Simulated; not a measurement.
# MnHg (Pm-3m): which electronic and magnetic state is lowest

Which start takes MnHg (Pm-3m) lowest in energy?

Computed with an electronic-structure code (DFT LDA, scalar-relativistic, plane waves, PAW, unless a step's input says otherwise).

### 1 The structure to begin with

The structure is cubic, space group Pm-3m (No. 221). The conventional cell has a = 3.315 Å, b = 3.315 Å, c = 3.315 Å, α = 90.00°, β = 90.00°, γ = 90.00°. Around Mn (site symmetry m-3m) lie 8 Hg at 2.87 Å. Hg (site symmetry m-3m) is surrounded by 8 Mn at 2.87 Å.

As a file:

```
CELL_PARAMETERS angstrom
3.31500 0.00000 0.00000
0.00000 3.31500 0.00000
0.00000 0.00000 3.31500
ATOMIC_POSITIONS crystal
Mn 0.50000 0.50000 0.50000
Hg 0.00000 0.00000 0.00000
```

The cell is the deposited one, not relaxed. At LDA, an earlier run found -9.86 GPa for this cell of 18.215 Å³/atom (10×10×10 mesh), metallic, spin moments in the atoms' spheres Mn 3.75 μB. The cell is stretched at this level.

### 2 No spin polarisation

input.yaml

```yaml
crystal:
  lattice:
    - [3.3150005801, 0.0, 0.0]
    - [0.0, 3.3150005801, 0.0]
    - [0.0, 0.0, 3.3150005801]
  atoms:
    - { symbol: Mn, position: [0.5, 0.5, 0.5] }
    - { symbol: Hg, position: [0.0, 0.0, 0.0] }
basis:
  ecutwfc: 420
  ecutrho_ratio: 4
kpoints:
  mp_grid: { grid: [10, 10, 10] }
hamiltonian:
  xc: lda
scf:
  occupations: { method: gaussian, width: 0.05 }
output:
  forces: true
  stress: true
  eigenvalues: true
```

Launch:

```sh
$ dft run input.yaml --threads 4 --pin off --max-ram 9216MiB --backend cpu --events-out ev --progress --plain --runs-dir out
```

Output (excerpt; [...] marks lines left out):

```text
Warning: RAYON_NUM_THREADS=4 ignored (pool sized by the plan → 4); use --threads N
[...]
Pseudopotentials: kind: paw
Pseudopotential: Mn, paw, valence charge 15, recommended cutoff 420 eV (normal), Mn.paw
Pseudopotential: Hg, paw, valence charge 20, recommended cutoff 420 eV (normal), Hg.paw
Functional definition: SPW92
[...]
Crystal: 2 atoms, lattice volume = 36.429 Å³
Basis set: ecut = 420 eV, 739 PW (Γ)
Bands: 22, of which v1, the nominal top of the filled ones, is band 18 counted from 1 (17 counted from 0)
Symmetry: 48 space group operations
Space group: Pm-3m (ITA 221), of the structure as read, at distance tolerance 3.3e-5 Å
k-points: 56 of 1000
[...]
SCF iter   1: F=—  HF=-17361.436493 eV  |F-HF|=—  |Δ(HF+E_count)|=         —  Δρ=1.56e-2  dr2=6.25e-2  ethr=1.77e-3  ⟨swp⟩=5.1  Hψ=4606  notcnv=0
[...]
SCF iter   6: F=-17361.428048 eV  HF=-17361.428048 eV  |F-HF|=2.54e-9  |Δ(HF+E_count)|=   1.98e-8  Δρ=9.57e-6  dr2=2.10e-8  ethr=2.86e-10  ⟨swp⟩=5.5  Hψ=5304  notcnv=0
[...]
SCF converged after 6 iterations
Free energy (F): -17361.428048 eV
[...]
E sigma→0 (E₀):  -17361.425406 eV
Entropy (-TS):   -0.005284 eV (-2.642 meV/atom)
Fermi energy:    15.095335 eV
[...]
--- Forces (eV/Å), atoms counted from 1 ---
  atom   1  Mn     0.00000000    -0.00000000     0.00000000
  atom   2  Hg    -0.00000000    -0.00000000     0.00000000
[...]
--- Stress (GPa, compression-positive) ---
      -24.327592      -0.000000       0.000000
        0.000000     -24.327592       0.000000
        0.000000       0.000000     -24.327592
  P = ⅓ Tr σ = -24.3276 GPa (-243.276 kbar)
--- Band table (eV; the first three rows and the last of 56) ---
  k-point 0: bands = ["-100.0442", "-63.0598", "-48.3017", "-48.3017", "-48.3017", "-32.1866", "-32.1866", "-32.1866", "6.2459", "7.4579", "7.4579", "8.5971", "8.5971", "8.5971", "14.3962", "14.3962", "15.3380", "15.3380", "15.3380", "20.7904", "20.7904", "20.7904"]
[...]
```

Wall time 0.81 s (4 threads of Arm Neoverse V1, shared host); peak memory 0.34 GiB.

In short: volume 18.215 Å³/atom, pressure -24.33 GPa, a metal on this mesh.

### 3 Antiferromagnetic, doubled cell, propagation vector (0, 0, 1/2)

input.yaml

```yaml
crystal:
  lattice:
    - [3.3150005801, 0.0, 0.0]
    - [0.0, 3.3150005801, 0.0]
    - [0.0, 0.0, 6.6300011602]
  atoms:
    - { symbol: Mn, position: [0.5, 0.5, 0.25], spin: 3.5 }
    - { symbol: Hg, position: [0.0, 0.0, 0.0] }
    - { symbol: Mn, position: [0.5, 0.5, 0.75], spin: -3.5 }
    - { symbol: Hg, position: [0.0, 0.0, 0.5] }
basis:
  ecutwfc: 420
  ecutrho_ratio: 4
kpoints:
  mp_grid: { grid: [10, 10, 5] }
hamiltonian:
  xc: lda
scf:
  occupations: { method: gaussian, width: 0.05 }
output:
  forces: true
  stress: true
  eigenvalues: true
  populations: true
  write_density: true
  write_potential: true
  elf: true
  volumetric_format: npy
magnetization:
  spin_polarized: true
```

Launch:

```sh
$ dft run input.yaml --threads 4 --pin off --max-ram 9216MiB --backend cpu --events-out ev --progress --plain --runs-dir out
```

Output:

```text
Warning: RAYON_NUM_THREADS=4 ignored (pool sized by the plan → 4); use --threads N
Engine: dft, aarch64-unknown-linux-gnu
Pseudopotentials: kind: paw
Pseudopotential: Mn, paw, valence charge 15, recommended cutoff 420 eV (normal), Mn.paw
Pseudopotential: Hg, paw, valence charge 20, recommended cutoff 420 eV (normal), Hg.paw
Functional definition: SPW92
  exchange = slater_x
  correlation = pw_c
Crystal: 4 atoms, lattice volume = 72.859 Å³
Basis set: ecut = 420 eV, 1447 PW (Γ)
Bands: 47, of which v1, the nominal top of the filled ones, is band 35 counted from 1 (34 counted from 0)
Symmetry: 16 space group operations
Space group: P4/mmm (ITA 123), of the structure as read, at distance tolerance 4.2e-5 Å
Magnetic group: BNS 123.348 (UNI 1008), of the structure as read, at distance tolerance 4.2e-5 Å
k-points: 63 of 500
Non-local potential: Mn, projectors of the file, l = 0: 3, l = 1: 2, l = 2: 3, l = 3: 1
Non-local potential: Hg, projectors of the file, l = 0: 3, l = 1: 2, l = 2: 2, l = 3: 1
PAW form: soft (Blöchl's): semilocal exchange-correlation on the pseudo side does not see the compensation charge
PAW frozen core: Mn, regenerated for the run's functional, and the local potential with it (the file was generated under x = pbe(κ = 0.804, μ = 0.2195149727645171), c = pbe(β = 0.06672455060314922))
PAW frozen core: Hg, regenerated for the run's functional, and the local potential with it (the file was generated under x = pbe(κ = 0.804, μ = 0.2195149727645171), c = pbe(β = 0.06672455060314922))
PAW one-centre angular grid: Mn, 590 points (default); XC on 64 Gauss nodes
PAW one-centre angular grid: Hg, 590 points (default); XC on 64 Gauss nodes
Initial density: superposition of atomic densities (chi_scale 0.1, normalization cell)
Starting moments: Σ|m| = 7 μB on 2 of 4 sites
Starting magnetic order: antiferromagnet; a translation exchanges its spin sublattices: spin-degenerate at every k-point
Initial wavefunctions: pseudopotential atomic-orbital guess
Functional: x = slater, c = lda
the translation (0, 0, 0.5) carries every atom to within crystal.symmetry.tolerance of an atom of its element with the starting moment reversed, but both spin channels are solved: the dense FFT box has an odd point count along it
SCF iter   1: F=—  HF=-34725.030559 eV  |F-HF|=—  |Δ(HF+E_count)|=         —  Δρ=4.60e-2 (↑4.60e-2 ↓4.60e-2)  dr2=3.82e0  dr2_m=8.30e-1  M=0.000 μB ∫|m|=7.997 μB  β_m=0.30  ethr=3.10e-3  ⟨swp⟩=4.7  Hψ=19182  notcnv=0  defer=52
Mixer restart at iter 1: flushing history
preconditioner: auto → Kerker (q_TF=auto, 2.710 Å⁻¹)  [metal: Δε(μ)=0.003 eV  Ē_g=9.165 eV  σ=0.050 eV  W_gap=0.04  n_scr=28 (ndim 8)  ℏωp=26.8 eV  f_vac=0.000  D(μ)=4.53/eV (n_scr^D=46)]
spin=Collinear: Kerker preconditioning applied to the charge; magnetization (m = ρ↑ − ρ↓) channel mixes plain (no charge-response kernel on spin).
SCF iter   2: F=—  HF=-34725.204817 eV  |F-HF|=—  |Δ(HF+E_count)|=   1.74e-1  Δρ=3.02e-2 (↑3.02e-2 ↓3.02e-2)  dr2=1.88e0  dr2_m=3.55e-1  M=0.000 μB ∫|m|=7.978 μB  β_m=0.58  ethr=3.10e-3  ⟨swp⟩=2.0  Hψ=7680  notcnv=0  defer=718
SCF iter   3: F=—  HF=-34725.375615 eV  |F-HF|=—  |Δ(HF+E_count)|=   1.71e-1  Δρ=5.97e-3 (↑5.97e-3 ↓5.97e-3)  dr2=1.70e-1  dr2_m=3.78e-4  M=-0.000 μB ∫|m|=7.937 μB  β_m=0.79  ethr=2.68e-3  ⟨swp⟩=2.0  Hψ=8991  notcnv=0  defer=718
SCF iter   4: F=—  HF=-34725.338466 eV  |F-HF|=—  |Δ(HF+E_count)|=   3.71e-2  Δρ=7.64e-3 (↑7.64e-3 ↓7.64e-3)  dr2=8.37e-2  dr2_m=5.93e-3  M=-0.000 μB ∫|m|=7.938 μB  β_m=0.65  ethr=2.43e-4  ⟨swp⟩=3.0  Hψ=9214  notcnv=0  defer=652
SCF iter   5: F=—  HF=-34725.335013 eV  |F-HF|=—  |Δ(HF+E_count)|=   3.45e-3  Δρ=1.67e-3 (↑1.67e-3 ↓1.66e-3)  dr2=3.62e-3  dr2_m=3.84e-4  M=-0.000 μB ∫|m|=7.974 μB  β_m=0.82  ethr=1.20e-4  ⟨swp⟩=2.6  Hψ=10041  notcnv=0  defer=652
SCF iter   6: F=—  HF=-34725.340137 eV  |F-HF|=—  |Δ(HF+E_count)|=   5.12e-3  Δρ=1.20e-3 (↑1.20e-3 ↓1.20e-3)  dr2=2.78e-3  dr2_m=1.72e-4  M=-0.000 μB ∫|m|=7.997 μB  β_m=0.91  ethr=5.17e-6  ⟨swp⟩=2.0  Hψ=8079  notcnv=0  defer=652
SCF iter   7: F=—  HF=-34725.340833 eV  |F-HF|=—  |Δ(HF+E_count)|=   6.96e-4  Δρ=2.03e-4 (↑2.03e-4 ↓2.00e-4)  dr2=4.63e-5  dr2_m=6.93e-6  M=0.000 μB ∫|m|=8.011 μB  β_m=0.96  ethr=3.97e-6  ⟨swp⟩=2.1  Hψ=9763  notcnv=0  defer=660
SCF iter   8: F=—  HF=-34725.340829 eV  |F-HF|=—  |Δ(HF+E_count)|=   4.59e-6  Δρ=2.91e-5 (↑2.91e-5 ↓2.85e-5)  dr2=2.40e-6  dr2_m=8.91e-8  M=-0.000 μB ∫|m|=8.010 μB  β_m=0.98  ethr=6.61e-8  ⟨swp⟩=2.0  Hψ=9304  notcnv=0  defer=658
SCF iter   9: F=—  HF=-34725.340829 eV  |F-HF|=—  |Δ(HF+E_count)|=   2.42e-8  Δρ=1.26e-5 (↑1.16e-5 ↓1.26e-5)  dr2=3.52e-7  dr2_m=1.33e-8  M=-0.000 μB ∫|m|=8.010 μB  β_m=0.99  ethr=3.42e-9  ⟨swp⟩=2.1  Hψ=9271  notcnv=0  defer=658
SCF iter  10: F=—  HF=-34725.340829 eV  |F-HF|=—  |Δ(HF+E_count)|=   3.59e-8  Δρ=6.53e-6 (↑6.53e-6 ↓5.82e-6)  dr2=8.99e-8  dr2_m=1.69e-9  M=0.000 μB ∫|m|=8.010 μB  β_m=0.91  ethr=5.03e-10  ⟨swp⟩=2.0  Hψ=9190  notcnv=0  defer=658
SCF iter  11: F=—  HF=-34725.340829 eV  |F-HF|=—  |Δ(HF+E_count)|=   2.39e-9  Δρ=4.92e-6 (↑4.92e-6 ↓4.12e-6)  dr2=3.77e-8  dr2_m=1.88e-9  M=-0.000 μB ∫|m|=8.010 μB  β_m=0.72  ethr=1.28e-10  ⟨swp⟩=2.0  Hψ=9111  notcnv=0  defer=658
SCF iter  12: F=-34725.340829 eV  HF=-34725.340829 eV  |F-HF|=6.04e-9  |Δ(HF+E_count)|=   7.72e-9  Δρ=1.71e-6 (↑1.57e-6 ↓1.71e-6)  dr2=7.09e-9  dr2_m=8.78e-11  M=-0.000 μB ∫|m|=8.010 μB  ethr=5.39e-11  ⟨swp⟩=11.1  Hψ=39496  notcnv=0
SCF 1 converged in 12 iterations: F = -34725.340829 eV  dr2 = 7.09e-9
SCF converged after 12 iterations
Magnetization: -0.0000 μB (35.0000 up, 35.0000 down)
Absolute magnetization: 8.0203 μB (∫|ρ↑−ρ↓|, with the PAW one-centre terms)
Spin contamination: 3.9312 ħ² per cell (⟨S²⟩ above its minimum at these occupations)
Per-site moments (μB) at R_I (Å): [(3.769539190368487, 1.1842358203197847), (-3.234898265275274e-7, 1.1842358203197847), (-3.769546852095638, 1.1842358203197847), (-3.2348982676961773e-7, 1.1842358203197847)]
Free energy (F): -34725.340829 eV
Harris-Foulkes:  -34725.340829 eV  (|F-HF|=6.04e-9)
Internal energy: -34725.334297 eV  (E = F + TS)
E sigma→0 (E₀):  -34725.337563 eV
Entropy (-TS):   -0.006532 eV (-1.633 meV/atom)
Fermi energy:    15.823754 eV
--- Per-component energies (eV) ---
  E_band       = -1211.136157
  E_kinetic    = 1810.390911
  E_local      = -8519.988771  (includes V_loc(G=0)·N_el)
  E_nonlocal   = 663.599191
  E_hartree    = 3574.509093
  E_xc         = -660.634554
  E_vxc        = -810.594852  (∫ρ·V_xc dr)
  E_paw        = -21802.191100  (= ΣΔE_a)
  E_vpaw       = -1503.557818  (= ΣTr[D̂ρ^β])
  E_aug_tail   = 0.001764  (compensation charges beyond the density's cutoff)
  E_ewald      = -9792.940922
  E_core_change = 1.920092  (= ΣΔE_core)
  E_smearing   = -0.006532  (= −TS)
  E_closure    = 0.000000  (closes the sum)
  Σ components = -34725.340829   (vs F -34725.340829, Δ=0.00e0)
--- Forces (eV/Å), atoms counted from 1 ---
  atom   1  Mn     0.00000000    -0.00000000     0.00000000
  atom   2  Hg     0.00000000     0.00000000     0.00000370
  atom   3  Mn    -0.00000000    -0.00000000     0.00000000
  atom   4  Hg     0.00000000     0.00000000    -0.00000370
  max |Σ_I F_I| component: 3.31e-24 eV/Å
--- Stress (GPa, compression-positive) ---
       -9.803189       0.000000       0.000000
        0.000000      -9.803189       0.000000
        0.000000       0.000000     -10.488117
  P = ⅓ Tr σ = -10.0315 GPa (-100.315 kbar)
--- Band table (eV; the first three rows and the last of 126) ---
  k-point 0 ↑: bands = ["-99.8018", "-99.8016", "-64.6788", "-60.8343", "-48.0795", "-48.0672", "-48.0627", "-48.0627", "-48.0618", "-48.0618", "-33.8006", "-33.7738", "-33.7738", "-30.0592", "-30.0253", "-30.0253", "6.2849", "7.6340", "7.6382", "7.7208", "7.8973", "8.4559", "8.4559", "8.7939", "8.7939", "8.7993", "8.9282", "10.8421", "10.9789", "12.9172", "13.5245", "13.5245", "13.6553", "13.8175", "15.8055", "16.6974", "16.6974", "16.9283", "17.0871", "20.8136", "20.8136", "20.8202", "24.7598", "26.0954", "26.0954", "26.7249", "27.0673"]
  k-point 1 ↑: bands = ["-99.8018", "-99.8016", "-64.6788", "-60.8343", "-48.0783", "-48.0683", "-48.0626", "-48.0626", "-48.0619", "-48.0619", "-33.8006", "-33.7738", "-33.7738", "-30.0592", "-30.0253", "-30.0253", "6.4382", "7.6330", "7.6610", "7.7078", "7.8718", "8.4870", "8.4870", "8.7606", "8.7606", "8.8107", "8.9161", "9.5403", "12.3456", "12.9230", "13.5290", "13.5290", "13.8190", "13.8361", "15.8032", "16.6393", "16.6393", "16.8907", "17.0862", "19.7504", "21.1476", "21.1476", "24.8711", "24.8711", "25.3621", "26.3704", "27.0666"]
  k-point 2 ↑: bands = ["-99.8017", "-99.8016", "-64.6788", "-60.8343", "-48.0752", "-48.0714", "-48.0624", "-48.0624", "-48.0621", "-48.0621", "-33.8006", "-33.7738", "-33.7738", "-30.0592", "-30.0253", "-30.0253", "6.8443", "7.3544", "7.7203", "7.8082", "7.9515", "8.5232", "8.5694", "8.5694", "8.6746", "8.6746", "8.8392", "8.8865", "12.9324", "13.0453", "13.5364", "13.5364", "13.8215", "14.7565", "15.7995", "16.5516", "16.5516", "16.7133", "17.0848", "18.1686", "22.0453", "22.0453", "23.3465", "23.3465", "25.7044", "26.1753", "27.0655"]
  k-point 62 ↓: bands = ["-99.8013", "-99.8012", "-64.6768", "-60.8320", "-48.0740", "-48.0740", "-48.0736", "-48.0736", "-48.0734", "-48.0696", "-33.7979", "-33.7890", "-33.7890", "-30.0557", "-30.0439", "-30.0439", "7.5769", "7.6950", "7.9838", "7.9838", "8.1482", "8.1482", "8.3360", "8.8319", "9.4045", "9.4126", "11.6945", "12.6765", "12.6765", "12.8414", "13.6477", "14.0577", "14.2388", "14.2388", "16.3288", "16.7339", "16.7561", "16.7561", "17.5198", "18.1715", "18.3418", "18.3418", "19.0798", "20.1930", "22.4031", "23.7634", "24.1184"]
--- Löwdin populations: 4 sites ---
  site symbol       q [e]    m [muB]
     0     Mn     14.8676     3.9403
     1     Hg     19.3618     0.0000
     2     Mn     14.8676    -3.9403
     3     Hg     19.3618     0.0000
  spilling = 0.022017 (of n_electrons = 70.000000)
```

Wall time 12 s (4 threads of Arm Neoverse V1, shared host); peak memory 0.62 GiB.

This gives: volume 18.215 Å³/atom, pressure -10.03 GPa, metallic, spin moments in the atoms' spheres Mn 3.77, -3.77 μB.

Spin moments on the atoms, as numbers (without spin–orbit coupling a common turn of all moments is arbitrary):

```tsv
atom	x (μB)	y (μB)	z (μB)
Mn1	0.00	0.00	3.77
Mn3	0.00	0.00	-3.77
```

Density in a lattice plane of the grid's cell (edges 3.32 and 6.63 Å, at 0.000 of the third edge), which holds Hg.

Ten even steps from '0' (0.12 e/Å³) to '9' (17.47 e/Å³):
```
652000000025
220000000002
000000000000
000000000000
000000000000
000000000000
000000000000
220000000002
652000000025
973100000137
652000000025
220000000002
000000000000
000000000000
000000000000
000000000000
000000000000
220000000002
652000000025
973100000137
```
Columns run along the first of these edges and rows up along the second, over one cell in 12 and 20 even steps from the bottom left corner. Atoms in the plane (fractional): Hg at (0.00, 0.00), Hg at (0.00, 0.50).

ELF in the same plane.

Ten even steps from '0' (0.19) to '9' (0.79):
```
764310001346
543210001234
221111011112
000110001100
000000000000
000110001100
221111011112
543210001234
764310001346
975410001457
764310001346
543210001234
221111011112
000110001100
000000000000
000110001100
221111011112
543210001234
764310001346
975410001457
```
Columns run along the first of these edges and rows up along the second, over one cell in 12 and 20 even steps from the bottom left corner. Atoms in the plane (fractional): Hg at (0.00, 0.00), Hg at (0.00, 0.50).

Both are smooth fields of the valence electrons: close to the nuclei they are not physical.

Spin density (up less down) in a lattice plane of the grid's cell (edges 3.32 and 6.63 Å, at 0.000 of the third edge), which holds Hg.

Ten even steps from ' ' (-0.03 e/Å³) to '@' (0.03 e/Å³):
```
@@**++****++++++****++**
++++**##**++==++**##**++
********++======++******
******++==--::--==++****
******++--::::::--++****
******++==--::--==++****
********++======++******
++++**##**++==++**##**++
@@**++****++++++****++**
==++++++++++++++++++++++
  --==----======----==--
====--::--==++==--::--==
--------==++++++==------
------==++**##**++==----
------==**######**==----
------==++**##**++==----
--------==++++++==------
====--::--==++==--::--==
  --==----======----==--
==++++++++++++++++++++++
```
Columns run along the first of these edges and rows up along the second, over one cell in 12 and 20 even steps from the bottom left corner. Atoms in the plane (fractional): Hg at (0.00, 0.00), Hg at (0.00, 0.50).

ELF in the plane through atom 1 (Mn) and two of its nearest Hg neighbours, 7.2 Å on a side, that atom in the middle and its first bond to the right.

Ten even steps from '0' (0.14) to '9' (0.88):
```
1100000000111223322110000
2100366410112345442210036
2102699730122468643210169
2101588620122456543210148
1100123100112234432110012
0111000000111222211011100
1112211100000011100111221
2333321100012100011233332
3455432100367630012345543
4577532200589850022357754
3455432100367630012345543
2333321100012100011233332
1221110011100000011122111
0011101122221110000001110
2100112344322110013210011
8410123456542210268851012
9610123468642210379962012
6300122445432110146630012
0000112233221110000000011
```
Atoms in the plane (Å from the middle): Mn (-1.9, 2.7), Mn (0.0, 0.0), Hg (1.0, 2.7), Mn (1.9, -2.7), Hg (2.9, 0.0), Hg (-2.9, 0.0), Hg (-1.0, -2.7).

### 4 Antiferromagnetic, doubled cell, propagation vector (0, 1/2, 1/2)

input.yaml

```yaml
crystal:
  lattice:
    - [3.3150005801, 0.0, 0.0]
    - [0.0, 3.3150005801, 3.3150005801]
    - [0.0, 0.0, 6.6300011602]
  atoms:
    - { symbol: Mn, position: [0.5, 0.5, 0.0], spin: 3.5 }
    - { symbol: Hg, position: [0.0, 0.0, 0.0] }
    - { symbol: Mn, position: [0.5, 0.5, 0.5], spin: -3.5 }
    - { symbol: Hg, position: [0.0, 0.0, 0.5] }
basis:
  ecutwfc: 420
  ecutrho_ratio: 4
kpoints:
  mp_grid: { grid: [10, 10, 5] }
hamiltonian:
  xc: lda
scf:
  occupations: { method: gaussian, width: 0.05 }
output:
  forces: true
  stress: true
  eigenvalues: true
  populations: true
magnetization:
  spin_polarized: true
```

Launch:

```sh
$ dft run input.yaml --threads 4 --pin off --max-ram 9216MiB --backend cpu --events-out ev --progress --plain --runs-dir out
```

Output (excerpt; [...] marks lines left out):

```text
Warning: RAYON_NUM_THREADS=4 ignored (pool sized by the plan → 4); use --threads N
[...]
Pseudopotentials: kind: paw
Pseudopotential: Mn, paw, valence charge 15, recommended cutoff 420 eV (normal), Mn.paw
Pseudopotential: Hg, paw, valence charge 20, recommended cutoff 420 eV (normal), Hg.paw
Functional definition: SPW92
[...]
Crystal: 4 atoms, lattice volume = 72.859 Å³
Basis set: ecut = 420 eV, 1459 PW (Γ)
Bands: 47, of which v1, the nominal top of the filled ones, is band 35 counted from 1 (34 counted from 0)
Symmetry: 16 space group operations
Space group: P4/mmm (ITA 123), of the structure as read, at distance tolerance 4.2e-5 Å
Magnetic group: BNS 123.349 (UNI 1009), of the structure as read, at distance tolerance 4.2e-5 Å
k-points: 72 of 500
[...]
Starting moments: Σ|m| = 7 μB on 2 of 4 sites
Starting magnetic order: antiferromagnet; a translation exchanges its spin sublattices: spin-degenerate at every k-point
[...]
WARN: an SCF from ferromagnetic starting moments (-3.81, 0.00, -3.81, 0.00 Bohr magnetons, atom by atom) was not made, by what the run has read of turns of its moments that order reads lower: the deck asks for what bars it, or types moments that do (magnetization.spin_polarized, in the [...]
Per-site moments (μB) at R_I (Å): [(3.794209120522738, 1.1842358203197847), (-3.72251443281542e-8, 1.1842358203197847), (-3.7942097343421533, 1.1842358203197847), (-3.72251446859376e-8, 1.1842358203197847)]
Free energy (F): -34725.114040 eV
[...]
E sigma→0 (E₀):  -34725.110770 eV
Entropy (-TS):   -0.006539 eV (-1.635 meV/atom)
Fermi energy:    15.675644 eV
[...]
--- Forces (eV/Å), atoms counted from 1 ---
  atom   1  Mn     0.00000000     0.00000000     0.00000000
  atom   2  Hg    -0.00000000     0.00000000     0.00000000
  atom   3  Mn    -0.00000000     0.00000000     0.00000000
  atom   4  Hg     0.00000000     0.00000000     0.00000000
[...]
--- Stress (GPa, compression-positive) ---
       -8.985490       0.000000       0.000000
        0.000000      -8.561981       0.000000
        0.000000       0.000000      -8.561981
  P = ⅓ Tr σ = -8.7032 GPa (-87.032 kbar)
--- Band table (eV; the first three rows and the last of 144) ---
[...]
--- Löwdin populations: 4 sites ---
  site symbol       q [e]    m [muB]
     0     Mn     14.8386     3.9359
     1     Hg     19.3846     0.0000
     2     Mn     14.8386    -3.9359
     3     Hg     19.3846     0.0000
  spilling = 0.022195 (of n_electrons = 70.000000)
```

Caution: the run may have ended on a state that is not the lowest.

Wall time 12 s (4 threads of Arm Neoverse V1, shared host); peak memory 0.66 GiB.

Result: volume 18.215 Å³/atom, pressure -8.70 GPa, metallic, spin moments in the atoms' spheres Mn 3.79, -3.79 μB.

Spin moments on the atoms, as numbers (without spin–orbit coupling a common turn of all moments is arbitrary):

```tsv
atom	x (μB)	y (μB)	z (μB)
Mn1	0.00	0.00	3.79
Mn3	0.00	0.00	-3.79
```

(Part 1 of 2 ends here.)
